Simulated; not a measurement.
# CdS2: a trial structure relaxed, part 3 of 3

Aim: relax CdS2 from this start, structure listed in a database for this formula (Pa-3, No. 205), and see where it ends.

DFT PBE, scalar-relativistic, plane waves, PAW. The steps go on from the part before.

### Step 4. Changing settings: xc revpbe, eigensolver.kind davidson, ecutwfc left out

Input file input.yaml:

```yaml
crystal:
  lattice:
    - [6.402692362, 0.0, 0.0]
    - [0.0, 6.402692362, 0.0]
    - [0.0, 0.0, 6.402692362]
  atoms:
    - { symbol: Cd, position: [0.5, 0.5, 0.0] }
    - { symbol: Cd, position: [0.5, 0.0, 0.5] }
    - { symbol: Cd, position: [0.0, 0.5, 0.5] }
    - { symbol: Cd, position: [0.0, 0.0, 0.0] }
    - { symbol: S, position: [0.0944482549, 0.9055517451, 0.4055517451] }
    - { symbol: S, position: [0.9055517451, 0.4055517451, 0.0944482549] }
    - { symbol: S, position: [0.4055517451, 0.0944482549, 0.9055517451] }
    - { symbol: S, position: [0.5944482549, 0.5944482549, 0.5944482549] }
    - { symbol: S, position: [0.9055517451, 0.0944482549, 0.5944482549] }
    - { symbol: S, position: [0.0944482549, 0.5944482549, 0.9055517451] }
    - { symbol: S, position: [0.5944482549, 0.9055517451, 0.0944482549] }
    - { symbol: S, position: [0.4055517451, 0.4055517451, 0.4055517451] }
kpoints:
  mp_grid: { grid: [4, 4, 4] }
hamiltonian:
  xc: revpbe
scf:
  occupations: { method: gaussian, width: 0.02 }
  eigensolver: { kind: davidson }
output:
  forces: true
  eigenvalues: true
  stress: true
```

The run is started by

```
dft run input.yaml --threads 1 --pin off --max-ram 2560MiB --backend cpu --events-out ev --progress --plain --runs-dir out
```

Log:

```text
Warning: RAYON_NUM_THREADS=1 ignored (pool sized by the plan → 1); use --threads N
Engine: dft, aarch64-unknown-linux-gnu
Pseudopotentials: kind: paw
Pseudopotential: Cd, paw, valence charge 20, recommended cutoff 420 eV (normal), Cd.paw
Pseudopotential: S, paw, valence charge 6, recommended cutoff 420 eV (normal), S.paw
Functional definition: revPBE
  parameter kappa = 1.245
  parameter beta = 0.06672455060314922
  exchange = pbe_x(kappa = kappa, mu = beta*pi^2/3)
  correlation = pbe_c(beta = beta)
Crystal: 12 atoms, lattice volume = 262.475 Å³
Basis set: ecut = 420 eV, 5137 PW (Γ), exchange–correlation on 90×90×90 points (8 copies of the dense FFT grid, shifted against one another)
Bands: 77, of which v1, the nominal top of the filled ones, is band 64 counted from 1 (63 counted from 0)
Symmetry: 24 space group operations
Space group: Pa-3 (ITA 205), of the structure as read, at distance tolerance 6.4e-5 Å
k-points: 11 of 64
Non-local potential: Cd, projectors of the file, l = 0: 3, l = 1: 2, l = 2: 2, l = 3: 1
Non-local potential: S, projectors of the file, l = 0: 2, l = 1: 2, l = 2: 2
PAW form: soft (Blöchl's): semilocal exchange-correlation on the pseudo side does not see the compensation charge
PAW frozen core: Cd, regenerated for the run's functional, and the local potential with it (the file was generated under x = pbe(κ = 0.804, μ = 0.2195149727645171), c = pbe(β = 0.06672455060314922))
PAW frozen core: S, regenerated for the run's functional, and the local potential with it (the file was generated under x = pbe(κ = 0.804, μ = 0.2195149727645171), c = pbe(β = 0.06672455060314922))
PAW one-centre angular grid: Cd, 590 points (default); XC on 64 Gauss nodes
PAW one-centre angular grid: S, 110 points (default); XC on 64 Gauss nodes
Initial density: superposition of atomic densities (neutral atoms: chi_scale 0, normalization atom), corrected by the library's trained network
Initial wavefunctions: pseudopotential atomic-orbital guess
Functional: x = revpbe(κ = 1.245, μ = 0.2195149727645171), c = pbe(β = 0.06672455060314922)
SCF iter   1: F=—  HF=-40281.622716 eV  |F-HF|=—  |Δ(HF+E_count)|=         —  Δρ=2.98e-3  dr2=1.73e-2  ethr=1.77e-3  ⟨swp⟩=14.6  Hψ=3860  notcnv=1
preconditioner: auto → Resta (q_TF=auto, 2.421 Å⁻¹)  ε∞=5.5  [insulator: Δε(μ)=1.299 eV  Ē_g=10.601 eV  σ=0.020 eV  W_gap=1.00  n_scr=80 (ndim 8)  ℏωp=22.5 eV  f_vac=0.016  D(μ)=0.00/eV (n_scr^D=0)  ε∞_Penn≈5.5]
SCF iter   2: F=—  HF=-40281.623274 eV  |F-HF|=—  |Δ(HF+E_count)|=   5.58e-4  Δρ=1.54e-3  dr2=5.14e-3  ethr=1.35e-5  ⟨swp⟩=5.6  Hψ=2302  notcnv=0  defer=32
iter 3 solved again at ethr=2.98e-7 eV; its pass at ethr=4.01e-6 eV (dr2=3.82e-4 eV) is discarded
SCF iter   3: F=—  HF=-40281.625073 eV  |F-HF|=—  |Δ(HF+E_count)|=   1.80e-3  Δρ=4.28e-4  dr2=3.89e-4  ethr=2.98e-7  ⟨swp⟩=2.8  Hψ=3207  notcnv=0
automatic band count: iteration 3 solves 72 bands in place of 77: the levels show a gap, and the empty bands left out lie too high to hold charge; the band table lists the bands solved (type scf.n_extra_bands for more)
SCF iter   4: F=—  HF=-40281.625354 eV  |F-HF|=—  |Δ(HF+E_count)|=   2.81e-4  Δρ=9.73e-5  dr2=1.79e-5  ethr=2.98e-7  ⟨swp⟩=3.0  Hψ=2072  notcnv=0
SCF iter   5: F=—  HF=-40281.625412 eV  |F-HF|=—  |Δ(HF+E_count)|=   5.76e-5  Δρ=1.61e-5  dr2=1.06e-6  ethr=1.40e-8  ⟨swp⟩=3.0  Hψ=1964  notcnv=0
SCF iter   6: F=-40281.625414 eV  HF=-40281.625414 eV  |F-HF|=1.41e-7  |Δ(HF+E_count)|=   2.48e-6  Δρ=5.13e-6  dr2=7.94e-8  ethr=8.30e-10  ⟨swp⟩=3.9  Hψ=2044  notcnv=0
SCF 1 converged in 6 iterations: F = -40281.625414 eV  dr2 = 7.94e-8
  Residual-converged pass: ⟨swp⟩=3.2  Hψ=1983  notcnv=0  max |occ|·‖R‖ = 5.8e-6 eV (tolerance 6.7e-6 eV)  dr2=8.19e-8  dr2_onsite=2.34e-9  max |Δocc| = 0.0e0
SCF converged after 6 iterations
Free energy (F): -40281.625414 eV
Harris-Foulkes:  -40281.625414 eV  (|F-HF|=1.41e-7)
Internal energy: -40281.625414 eV  (E = F + TS)
E sigma→0 (E₀):  -40281.625414 eV
Fermi energy:    8.828963 eV
--- Per-component energies (eV) ---
  E_band       = -1952.267747
  E_kinetic    = 2869.505024
  E_local      = -16386.627051  (includes V_loc(G=0)·N_el)
  E_nonlocal   = 361.008244
  E_hartree    = 7494.143512
  E_xc         = -1481.988388
  E_vxc        = -1580.170475  (∫ρ·V_xc dr)
  E_paw        = -21181.479213  (= ΣΔE_a)
  E_vpaw       = -2204.265823  (= ΣTr[D̂ρ^β])
  E_aug_tail   = 0.000071  (compensation charges beyond the density's cutoff)
  E_ewald      = -11955.645576
  E_core_change = -0.542038  (= ΣΔE_core)
  E_smearing   = -0.000000  (= −TS)
  E_closure    = -0.000000  (closes the sum)
  Σ components = -40281.625414   (vs F -40281.625414, Δ=0.00e0)
--- Forces (eV/Å), atoms counted from 1 ---
  atom   1  Cd     0.00000000     0.00000000     0.00000000
  atom   2  Cd     0.00000000    -0.00000000     0.00000000
  atom   3  Cd     0.00000000     0.00000000     0.00000000
  atom   4  Cd     0.00000000    -0.00000000    -0.00000000
  atom   5  S     -0.00798728     0.00798728     0.00798728
  atom   6  S      0.00798728     0.00798728    -0.00798728
  atom   7  S      0.00798728    -0.00798728     0.00798728
  atom   8  S     -0.00798728    -0.00798728    -0.00798728
  atom   9  S      0.00798728    -0.00798728    -0.00798728
  atom  10  S     -0.00798728    -0.00798728     0.00798728
  atom  11  S     -0.00798728     0.00798728    -0.00798728
  atom  12  S      0.00798728     0.00798728     0.00798728
  max |Σ_I F_I| component: 2.08e-17 eV/Å
--- Stress (GPa, compression-positive) ---
        1.747419       0.000000       0.000000
        0.000000       1.747419       0.000000
        0.000000       0.000000       1.747419
  P = ⅓ Tr σ = 1.7474 GPa (17.474 kbar)
--- Band table (eV; the first three rows and the last of 11) ---
  k-point 0: bands = ["-93.9595", "-93.9595", "-93.9595", "-93.9595", "-55.0380", "-55.0380", "-55.0380", "-55.0380", "-55.0380", "-55.0379", "-55.0379", "-55.0379", "-55.0368", "-55.0368", "-55.0368", "-55.0368", "-7.1254", "-6.6225", "-6.6225", "-6.6225", "-2.9939", "-2.9939", "-2.9939", "-2.6713", "-0.2146", "-0.2146", "-0.2146", "-0.1664", "-0.1664", "-0.1483", "-0.1483", "-0.1483", "0.0714", "0.0714", "0.0714", "0.1403", "0.1403", "0.1512", "0.1512", "0.1512", "0.1598", "0.1998", "0.1998", "0.1998", "2.5238", "3.3357", "3.3357", "3.3357", "3.4008", "3.4008", "3.4008", "3.9138", "3.9138", "4.5162", "4.5162", "4.5162", "4.7914", "4.7914", "4.7914", "7.7364", "7.7364", "7.7364", "8.1807", "8.1807", "9.8297", "10.2537", "10.6975", "10.6975", "10.6975", "12.3991", "12.3991", "12.3991"]
  k-point 1: bands = ["-93.9595", "-93.9595", "-93.9595", "-93.9595", "-55.0380", "-55.0380", "-55.0380", "-55.0380", "-55.0380", "-55.0379", "-55.0379", "-55.0379", "-55.0368", "-55.0368", "-55.0368", "-55.0368", "-7.0465", "-6.6877", "-6.6060", "-6.6058", "-3.0629", "-3.0447", "-3.0187", "-2.8039", "-0.1946", "-0.1705", "-0.1639", "-0.1617", "-0.0993", "-0.0801", "-0.0757", "-0.0709", "0.0562", "0.0732", "0.0748", "0.1218", "0.1305", "0.1331", "0.1333", "0.1513", "0.1521", "0.1601", "0.1784", "0.1802", "2.3781", "2.6685", "2.9257", "3.2452", "3.4367", "3.5710", "3.8581", "4.1325", "4.1618", "4.2912", "4.6753", "4.7246", "4.9861", "5.3431", "5.5135", "7.4016", "7.4685", "7.4975", "7.8147", "8.1276", "9.5586", "10.3329", "10.4629", "10.4784", "11.0684", "11.7780", "12.1140", "12.1385"]
  k-point 2: bands = ["-93.9595", "-93.9595", "-93.9595", "-93.9595", "-55.0380", "-55.0380", "-55.0380", "-55.0380", "-55.0380", "-55.0380", "-55.0379", "-55.0379", "-55.0368", "-55.0368", "-55.0368", "-55.0368", "-6.8606", "-6.8606", "-6.5889", "-6.5889", "-3.1101", "-3.1101", "-2.9861", "-2.9861", "-0.1623", "-0.1623", "-0.1577", "-0.1577", "0.0104", "0.0104", "0.0173", "0.0173", "0.0799", "0.0799", "0.0807", "0.0807", "0.0998", "0.0998", "0.1067", "0.1067", "0.1517", "0.1517", "0.1522", "0.1522", "2.3377", "2.3377", "2.9060", "2.9060", "3.5113", "3.5113", "4.0407", "4.0407", "4.3139", "4.3139", "5.0297", "5.0297", "5.8614", "5.8614", "6.4379", "6.4379", "6.7817", "6.7817", "7.9803", "7.9803", "9.9081", "9.9081", "10.2530", "10.2530", "11.4656", "11.4656", "11.5892", "11.5892"]
  k-point 10: bands = ["-93.9595", "-93.9595", "-93.9595", "-93.9595", "-55.0380", "-55.0380", "-55.0380", "-55.0380", "-55.0379", "-55.0379", "-55.0379", "-55.0379", "-55.0368", "-55.0368", "-55.0368", "-55.0368", "-6.6568", "-6.6568", "-6.6568", "-6.6568", "-3.3189", "-3.3189", "-3.3189", "-3.3189", "-0.2391", "-0.2391", "-0.2391", "-0.2391", "-0.0797", "-0.0797", "-0.0797", "-0.0797", "0.0938", "0.0938", "0.0938", "0.0938", "0.1362", "0.1362", "0.1362", "0.1362", "0.3532", "0.3532", "0.3532", "0.3532", "3.1074", "3.1074", "3.1074", "3.1074", "3.3658", "3.3658", "3.3658", "3.3658", "5.6524", "5.6524", "5.6524", "5.6524", "6.2986", "6.2986", "6.2986", "6.2986", "6.3485", "6.3485", "6.3485", "6.3485", "10.6155", "10.6155", "10.6155", "10.6155", "10.8779", "10.8779", "10.8779", "10.8779"]
```

Run time: 19 s. Hardware: 1 thread of Arm Neoverse V1, shared host; peak memory 0.52 GiB.

```csv
run,ending,energy change,pressure (GPa),gap (eV),force (eV/Å),cycles,time
step 3,converged,-,0.0,1.21,0.00,-,72 s
variant,converged,not comparable,1.7,1.30,0.01,6,19 s
```

After a change of functional the difference of the totals has no physical meaning; the pressure goes from 0.0 to 1.7 GPa and the gap on the mesh goes from 1.21 to 1.30 eV. At this fixed cell a higher pressure means that this functional prefers a larger volume than the reference.

### Step 5. Results

The summary covers parts 1 to 3. Changes of volume or cell count from the first structure of part 1.

Formation energies count from the elements, computed with the same settings in runs not shown here.

| quantity | value |
| --- | --- |
| cell | a = 6.403 Å, b = 6.403 Å, c = 6.403 Å, α = 90.00°, β = 90.00°, γ = 90.00° |
| space group | Pa-3 (No. 205) |
| volume | 21.87 Å³/atom |
| gap on the mesh | 1.21 eV |
| formation energy from the elements | -0.341 eV/atom |

The space group stayed Pa-3, and from the first guess the volume went from 21.37 to 21.87 Å³/atom. With -0.34 eV/atom it lies under the elements, which doesn't yet make it stable against other compounds of them.

These are semilocal Kohn-Sham gaps, which aren't the measured quantity. Such gaps usually fall short of the measured ones.
